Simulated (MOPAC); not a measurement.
# PM3 run of C13H9N (benzo[f]quinoline)

We compute a structure relaxation of C13H9N (benzo[f]quinoline). 

The results are computed with MOPAC 23.2.5.

14 further runs of the same task are left out: 14 set aside as unsound or not needed.

**The experiment to reproduce.**

From CRC Handbook of Chemistry and Physics, for the gas at 298.15 K: heat of formation 55.9 kcal/mol.

The results are compared with them further down.

## 1. Starting point

The species is C13H9N (23 atoms), meant as a singlet with charge 0. SMILES: `c1ccc2c(c1)ccc1ncccc12`. All atoms were displaced at random from a relaxed shape. The run starts from this shape.

Some bond lengths: C1–C2 1.389 Å, C2–C3 1.366 Å, C3–C4 1.406 Å, C4–C5 1.443 Å, C1–C6 1.364 Å, C5–C6 1.387 Å, C5–C7 1.438 Å, C7–C8 1.340 Å, C8–C9 1.417 Å, C9–N10 1.339 Å, N10–C11 1.310 Å, C11–C12 1.415 Å, C12–C13 1.368 Å, C4–C14 1.412 Å, C9–C14 1.415 Å, C13–C14 1.408 Å. Some angles: C1–C2–C3 120.1°, C2–C1–C6 119.4°, C2–C3–C4 123.0°, C3–C4–C5 115.7°, C3–C4–C14 125.0°, C5–C4–C14 119.3°, C4–C5–C6 119.8°, C4–C5–C7 119.0°, C6–C5–C7 121.2°, C1–C6–C5 121.9°.

## 2. A structure relaxation at PM3

input.mop reads:

```
PM3 PRECISE DISP GNORM=0.05 CHARGE=0 CYCLES=300 MULLIK EF AUX(PRECISION=6) T=10M THREADS=1
PM3 optimise

C     -3.284047    -0.343841     0.731253
C     -2.436321    -1.198796     1.424320
C     -1.086962    -1.137928     1.220415
C     -0.487681    -0.241709     0.318204
C     -1.393538     0.621248    -0.400952
C     -2.757582     0.542623    -0.162224
C     -0.857985     1.554574    -1.354386
C      0.462964     1.621915    -1.570986
C      1.373884     0.771241    -0.896263
N      2.676678     0.890219    -1.179757
C      3.563043     0.127997    -0.588672
C      3.172451    -0.831279     0.375975
C      1.849949    -0.978007     0.694797
C      0.896230    -0.170806     0.045869
H     -4.359827    -0.386067     0.901743
H     -2.856751    -1.880395     2.159893
H     -0.441979    -1.846589     1.785307
H     -3.413043     1.218666    -0.703830
H     -1.548237     2.191672    -1.868096
H      0.889470     2.305016    -2.300229
H      4.581239     0.265645    -0.860093
H      3.947282    -1.454578     0.847825
H      1.568076    -1.717748     1.398587
```

Command:

```console
$ mopac input.mop
```

input.out:

```text
MOPAC v23.2.5
PM3 CALCULATION RESULTS
[...]
 *  GNORM      - EXIT WHEN GRADIENT NORM DROPS BELOW 0.050
[...]
           Empirical Formula: C13 H9 N  =    23 atoms
      MOLECULAR POINT GROUP   :   Cs
[...]
 CYCLE:     1 TIME:   0.020 TIME LEFT: 10.00M  GRAD.:   148.256 HEAT:  69.01660
[...]
 CYCLE:    51 TIME:   0.012 TIME LEFT:  9.99M  GRAD.:     0.048 HEAT:  61.92905
[...]
     SCF FIELD WAS ACHIEVED
[...]
                              SUM =         61.92905 KCAL/MOL = FINAL HEAT OF FORMATION
          TOTAL ENERGY            =      -1840.14783 EV
          ELECTRONIC ENERGY       =     -10970.53577 EV
          CORE-CORE REPULSION     =       9130.38794 EV
          COSMO AREA              =        205.15 SQUARE ANGSTROMS
          COSMO VOLUME            =        214.75 CUBIC ANGSTROMS
          GRADIENT NORM           =          0.04825          =       0.01006 PER ATOM
          IONIZATION POTENTIAL    =          8.981275 EV
          HOMO LUMO ENERGIES (EV) =         -8.981 -0.752
          NO. OF FILLED LEVELS    =         33
          MOLECULAR WEIGHT        =        179.2208         POINT GROUP:  Cs
[...]
              NET ATOMIC CHARGES AND DIPOLE CONTRIBUTIONS
  ATOM NO.   TYPE          CHARGE      No. of ELECS.   s-Pop       p-Pop
    1          C          -0.100250        4.1002     1.17927     2.92098
    2          C          -0.092486        4.0925     1.17806     2.91443
    3          C          -0.099996        4.1000     1.17870     2.92130
    4          C          -0.015677        4.0157     1.15787     2.85781
    5          C          -0.037114        4.0371     1.16338     2.87374
    6          C          -0.085059        4.0851     1.17859     2.90647
    7          C          -0.082038        4.0820     1.17904     2.90300
    8          C          -0.077149        4.0771     1.17860     2.89855
    9          C          -0.015611        4.0156     1.18770     2.82791
   10          N          -0.061022        5.0610     1.60701     3.45401
   11          C          -0.056472        4.0565     1.20552     2.85095
   12          C          -0.148862        4.1489     1.18588     2.96298
[...]
 DIPOLE           X         Y         Z       TOTAL
 POINT-CHG.    -0.519    -0.300     0.348     0.693
 HYBRID        -0.381    -0.889     0.885     1.311
 SUM           -0.900    -1.189     1.233     1.935
[...]
 * JOB ENDED NORMALLY *
[...]
```

Run time: 0.73 s. Hardware: 1 thread of Arm Neoverse N1, shared host.

Steps, from the record of the run:

```csv
step,energy from the first frame kept (eV),largest force (eV/Å)
0,0.0000,2.8636
3,-0.2375,0.9853
6,-0.2734,0.2219
9,-0.2845,0.4568
12,-0.2907,0.3476
15,-0.2960,0.2038
18,-0.2999,0.3444
21,-0.3041,0.1395
24,-0.3061,0.1952
27,-0.3071,0.0525
30,-0.3072,0.0358
33,-0.3073,0.0058
36,-0.3073,0.0040
39,-0.3073,0.0019
42,-0.3073,0.0016
45,-0.3073,0.0011
48,-0.3073,0.0008
50,-0.3073,0.0007
```

After the run. Some bond lengths: C1–C2 1.406 Å, C2–C3 1.376 Å, C3–C4 1.411 Å, C4–C5 1.406 Å, C1–C6 1.376 Å, C5–C6 1.412 Å, C5–C7 1.437 Å, C7–C8 1.355 Å, C8–C9 1.439 Å, C9–N10 1.381 Å, N10–C11 1.333 Å, C11–C12 1.413 Å, C12–C13 1.374 Å, C4–C14 1.443 Å, C9–C14 1.407 Å, C13–C14 1.414 Å. Some angles: C1–C2–C3 120.2°, C2–C1–C6 120.3°, C2–C3–C4 120.4°, C3–C4–C5 119.4°, C3–C4–C14 121.4°, C5–C4–C14 119.2°, C4–C5–C6 119.4°, C4–C5–C7 120.0°, C6–C5–C7 120.7°, C1–C6–C5 120.3°.

## 3. Results

Level: PM3.

| quantity | value |
| --- | --- |
| total energy at the end | -67.62419 Eh |
| dipole moment | 1.94 D |
| HOMO energy | -8.98 eV |
| LUMO energy | -0.75 eV |
| HOMO–LUMO gap | 8.23 eV |
| heat of formation | 61.9 kcal/mol |

In words: At the final geometry: Some bond lengths: C1–C2 1.406 Å, C2–C3 1.376 Å, C3–C4 1.411 Å, C4–C5 1.406 Å, C1–C6 1.376 Å, C5–C6 1.412 Å, C5–C7 1.437 Å, C7–C8 1.355 Å, C8–C9 1.439 Å, C9–N10 1.381 Å, N10–C11 1.333 Å, C11–C12 1.413 Å, C12–C13 1.374 Å, C4–C14 1.443 Å, C9–C14 1.407 Å, C13–C14 1.414 Å. Some angles: C1–C2–C3 120.2°, C2–C1–C6 120.3°, C2–C3–C4 120.4°, C3–C4–C5 119.4°, C3–C4–C14 121.4°, C5–C4–C14 119.2°, C4–C5–C6 119.4°, C4–C5–C7 120.0°, C6–C5–C7 120.7°, C1–C6–C5 120.3°. The optimisation took 50 steps and changed the energy by -0.307 eV. Mulliken charges run from -0.25 on C12 to +0.22 on H20. The measured heat of formation at 298 K is 55.9 kcal/mol (CRC Handbook of Chemistry and Physics); the method is off by +6.1 kcal/mol.
